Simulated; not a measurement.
# Ba2NF: single points about a listed cell, part 2 of 2

Aim: see how energy, forces, stress and gap of Ba2NF answer to moves of single atoms, random distortions, further strains and shifts, distortions that keep the symmetry, other functionals. Nothing is relaxed unless a step says so.

DFT PBEsol, scalar-relativistic, plane waves, PAW.

## Step 6: A single atom displaced

The change: atom 2 (Ba) moved by 0.04 Å.

input.yaml

```yaml
crystal:
  lattice:
    - [4.108196, 0.0, 0.0]
    - [0.0, 4.108196, 0.0]
    - [0.0, 0.0, 5.598757]
  atoms:
    - { symbol: Ba, position: [0.0, 0.0, 0.0] }
    - { symbol: Ba, position: [0.5, 0.510953713, 0.5] }
    - { symbol: "N", position: [0.0, 0.0, 0.5] }
    - { symbol: F, position: [0.5, 0.5, 0.0] }
basis:
  ecutwfc: 420
kpoints:
  mp_grid: { grid: [10, 10, 8] }
hamiltonian:
  xc: pbesol
scf:
  occupations: { method: gaussian, width: 0.1 }
output:
  forces: true
  stress: true
  eigenvalues: true
  populations: true
```

Launch:

```
> dft run input.yaml --threads 1 --pin off --max-ram 1331MiB --backend cpu --events-out ev --progress --plain --runs-dir out
```

Output, cut to the lines that bear on the results:

```text
Warning: RAYON_NUM_THREADS=1 ignored (pool sized by the plan → 1); use --threads N
[...]
Pseudopotentials: kind: paw
Pseudopotential: Ba, paw, valence charge 10, recommended cutoff 420 eV (normal), Ba.paw
Pseudopotential: N, paw, valence charge 5, recommended cutoff 420 eV (normal), N.paw
Pseudopotential: F, paw, valence charge 7, recommended cutoff 420 eV (normal), F.paw
Functional definition: PBEsol
[...]
Crystal: 4 atoms, lattice volume = 94.492 Å³
Basis set: ecut = 420 eV, 1835 PW (Γ), exchange–correlation on 60×60×80 points (8 copies of the dense FFT grid, shifted against one another)
Bands: 20, of which v1, the nominal top of the filled ones, is band 16 counted from 1 (15 counted from 0)
Symmetry: 4 space group operations
Space group: Pmm2 (ITA 25), of the structure as read, at distance tolerance 4.6e-5 Å
k-points: 180 of 800 (time reversal used)
[...]
Entropy (-TS):   -0.003305 eV (-0.826 meV/atom)
Fermi energy:    9.308631 eV
[...]
--- Forces (eV/Å), atoms counted from 1 ---
  atom   1  Ba     0.00000000     0.06798262     0.00000000
  atom   2  Ba     0.00000000    -0.04513957     0.00000000
  atom   3  N      0.00000000    -0.04425903     0.00000000
  atom   4  F      0.00000000     0.02142821     0.00000000
[...]
--- Stress (GPa, compression-positive) ---
       -3.076136       0.000000       0.000000
        0.000000      -3.085194       0.000000
        0.000000       0.000000      -4.360490
  P = ⅓ Tr σ = -3.5073 GPa (-35.073 kbar)
--- Band table (eV; the first three rows and the last of 180) ---
  k-point 0: bands = ["-19.1476", "-17.7861", "-15.6828", "-4.4768", "-4.3606", "-4.3602", "-3.2063", "-2.6733", "-2.6635", "-2.0744", "2.7156", "2.7159", "3.0559", "9.0291", "9.3109", "9.3376", "9.3419", "9.4465", "11.7199", "11.7250"]
[...]
--- Löwdin populations: 4 sites ---
  site symbol       q [e]
     0     Ba      8.3011
     1     Ba      8.3968
     2      N      6.6027
     3      F      7.7595
  spilling = 0.029372 (of n_electrons = 32.000000)
```

Run time: 71 s. Hardware: 1 thread of an x86-64 CPU, shared host; peak memory 0.56 GiB.

Site by site:

| atom | Löwdin electrons |
| --- | --- |
| Ba1 | 8.30 |
| Ba2 | 8.40 |
| N3 | 6.60 |
| F4 | 7.76 |

The Löwdin counts miss 0.94 of the 32 electrons, which the atomic orbitals do not span, so they are no charges.

## Step 7: A change within the space group

Against the listed cell: strain xx, yy, zz, yz, xz, xy = +0.2, +0.2, +1.7, +0.0, +0.0, +0.0 %.

input.yaml

```yaml
crystal:
  lattice:
    - [4.1155085889, 0.0, 0.0]
    - [0.0, 4.1155085889, 0.0]
    - [0.0, 0.0, 5.6927041425]
  atoms:
    - { symbol: Ba, position: [0.0, 0.0, 0.0] }
    - { symbol: Ba, position: [0.5, 0.5, 0.5] }
    - { symbol: "N", position: [0.0, 0.0, 0.5] }
    - { symbol: F, position: [0.5, 0.5, 0.0] }
basis:
  ecutwfc: 420
kpoints:
  mp_grid: { grid: [10, 10, 8] }
hamiltonian:
  xc: pbesol
scf:
  occupations: { method: gaussian, width: 0.1 }
output:
  forces: true
  stress: true
  eigenvalues: true
```

Launch:

```
> dft run input.yaml --threads 1 --pin off --max-ram 1331MiB --backend cpu --events-out ev --progress --plain --runs-dir out
```

Output, cut to the lines that bear on the results:

```text
Warning: RAYON_NUM_THREADS=1 ignored (pool sized by the plan → 1); use --threads N
[...]
Pseudopotentials: kind: paw
Pseudopotential: Ba, paw, valence charge 10, recommended cutoff 420 eV (normal), Ba.paw
Pseudopotential: N, paw, valence charge 5, recommended cutoff 420 eV (normal), N.paw
Pseudopotential: F, paw, valence charge 7, recommended cutoff 420 eV (normal), F.paw
Functional definition: PBEsol
[...]
Crystal: 4 atoms, lattice volume = 96.420 Å³
Basis set: ecut = 420 eV, 1891 PW (Γ), exchange–correlation on 60×60×80 points (8 copies of the dense FFT grid, shifted against one another)
Bands: 20, of which v1, the nominal top of the filled ones, is band 16 counted from 1 (15 counted from 0)
Symmetry: 16 space group operations
Space group: P4/mmm (ITA 123), of the structure as read, at distance tolerance 4.6e-5 Å
k-points: 105 of 800
[...]
SCF converged after 7 iterations
Free energy (F): -12907.815464 eV
[...]
E sigma→0 (E₀):  -12907.813944 eV
Entropy (-TS):   -0.003041 eV (-0.760 meV/atom)
Fermi energy:    9.083413 eV
[...]
--- Forces (eV/Å), atoms counted from 1 ---
  atom   1  Ba    -0.00000000     0.00000000     0.00000000
  atom   2  Ba     0.00000000     0.00000000     0.00000000
  atom   3  N     -0.00000000     0.00000000     0.00000000
  atom   4  F      0.00000000     0.00000000     0.00000000
[...]
--- Stress (GPa, compression-positive) ---
       -3.608928       0.000000       0.000000
        0.000000      -3.608928       0.000000
        0.000000       0.000000      -5.963616
  P = ⅓ Tr σ = -4.3938 GPa (-43.938 kbar)
--- Band table (eV; the first three rows and the last of 105) ---
  k-point 0: bands = ["-19.4647", "-18.0130", "-15.8616", "-4.7205", "-4.6591", "-4.6591", "-3.4558", "-2.8956", "-2.8956", "-2.2661", "2.5321", "2.5321", "2.8191", "8.8512", "9.0078", "9.1421", "9.1421", "9.1468", "11.5031", "11.5031"]
[...]
```

Run time: 26 s. Hardware: 1 thread of an x86-64 CPU, shared host; peak memory 0.48 GiB.

## Step 8: A change within the space group

The change: strain xx, yy, zz, yz, xz, xy = +2.1, +2.1, +0.6, +0.0, +0.0, +0.0 %.

input.yaml, as its differences from that of step 7:

```diff
@@ -2,5 +2,5 @@
   lattice:
-    - [4.1155085889, 0.0, 0.0]
-    - [0.0, 4.1155085889, 0.0]
-    - [0.0, 0.0, 5.6927041425]
+    - [4.1927015917, 0.0, 0.0]
+    - [0.0, 4.1927015917, 0.0]
+    - [0.0, 0.0, 5.6299420765]
   atoms:
@@ -22 +22,2 @@
   eigenvalues: true
+  populations: true
```

Launch:

```
> dft run input.yaml --threads 1 --pin off --max-ram 1331MiB --backend cpu --events-out ev --progress --plain --runs-dir out
```

Output, cut to the lines that bear on the results:

```text
Warning: RAYON_NUM_THREADS=1 ignored (pool sized by the plan → 1); use --threads N
[...]
Pseudopotentials: kind: paw
Pseudopotential: Ba, paw, valence charge 10, recommended cutoff 420 eV (normal), Ba.paw
Pseudopotential: N, paw, valence charge 5, recommended cutoff 420 eV (normal), N.paw
Pseudopotential: F, paw, valence charge 7, recommended cutoff 420 eV (normal), F.paw
Functional definition: PBEsol
[...]
Crystal: 4 atoms, lattice volume = 98.967 Å³
Basis set: ecut = 420 eV, 1927 PW (Γ), exchange–correlation on 60×60×80 points (8 copies of the dense FFT grid, shifted against one another)
Bands: 20, of which v1, the nominal top of the filled ones, is band 16 counted from 1 (15 counted from 0)
Symmetry: 16 space group operations
Space group: P4/mmm (ITA 123), of the structure as read, at distance tolerance 4.6e-5 Å
k-points: 105 of 800
[...]
Entropy (-TS):   -0.002807 eV (-0.702 meV/atom)
Fermi energy:    8.809161 eV
[...]
--- Forces (eV/Å), atoms counted from 1 ---
  atom   1  Ba     0.00000000     0.00000000     0.00000000
  atom   2  Ba     0.00000000    -0.00000000     0.00000000
  atom   3  N     -0.00000000     0.00000000     0.00000000
  atom   4  F      0.00000000     0.00000000     0.00000000
[...]
--- Stress (GPa, compression-positive) ---
       -4.789435       0.000000       0.000000
        0.000000      -4.789435       0.000000
        0.000000       0.000000      -5.685937
  P = ⅓ Tr σ = -5.0883 GPa (-50.883 kbar)
--- Band table (eV; the first three rows and the last of 105) ---
  k-point 0: bands = ["-19.6822", "-18.4510", "-16.0387", "-4.9528", "-4.9159", "-4.9159", "-3.8540", "-3.3512", "-3.3512", "-2.5247", "2.3391", "2.3391", "2.6597", "8.6139", "8.7880", "8.8096", "8.8111", "8.8111", "11.1595", "11.1595"]
[...]
--- Löwdin populations: 4 sites ---
  site symbol       q [e]
     0     Ba      8.3129
     1     Ba      8.4148
     2      N      6.5910
     3      F      7.7620
  spilling = 0.028727 (of n_electrons = 32.000000)
```

Wall time 30 s (1 thread of an x86-64 CPU, shared host); peak memory 0.48 GiB.

Per atom:

| atom | Löwdin electrons |
| --- | --- |
| Ba1 | 8.31 |
| Ba2 | 8.41 |
| N3 | 6.59 |
| F4 | 7.76 |

The Löwdin counts miss 0.92 of the 32 electrons, which the atomic orbitals do not span, so they are no charges.

## Step 9: All points side by side

What follows sums up all 2 parts.

```
step                                  case  energy (meV/atom)  pressure (GPa)  largest force (eV/Å)  gap on the mesh (eV)
   2    a random distortion, cell strained               +0.0             3.1                  0.81                  0.00
   3      functional and cell changed: LDA                n/a            -0.6                  0.00                  0.00
   4  a distortion that keeps the symmetry             +61.0*            -6.7                  0.00                  0.00
   5  a distortion that keeps the symmetry              -25.7            -3.2                  0.00                  0.00
   6               a single atom displaced              -22.5            -3.5                  0.07                  0.00
   7       a change within the space group               -8.2            -4.4                  0.00                  0.00
   8       a change within the space group               +5.9            -5.1                  0.00                  0.00
```

Energies are counted from step 2, with the smearing taken to zero; a star marks another k mesh, which can shift energies by itself, so starred rows don't rank against the others. Other atoms or functionals have another zero of energy (n/a). A gap of 0.00 means none on the mesh at this level.

Among the distorted cells of the listed formula and level the largest force, 0.81 eV/Å, acts on F4 in step 2. The pressure is 3.1 GPa in the smallest cell and -6.7 GPa in the largest; between them shape and moved atoms count too. The distorted cells of the listed formula and level show no gap on the mesh. Spin polarisation is off in the runs that give these values; a magnetic solution could lie lower.
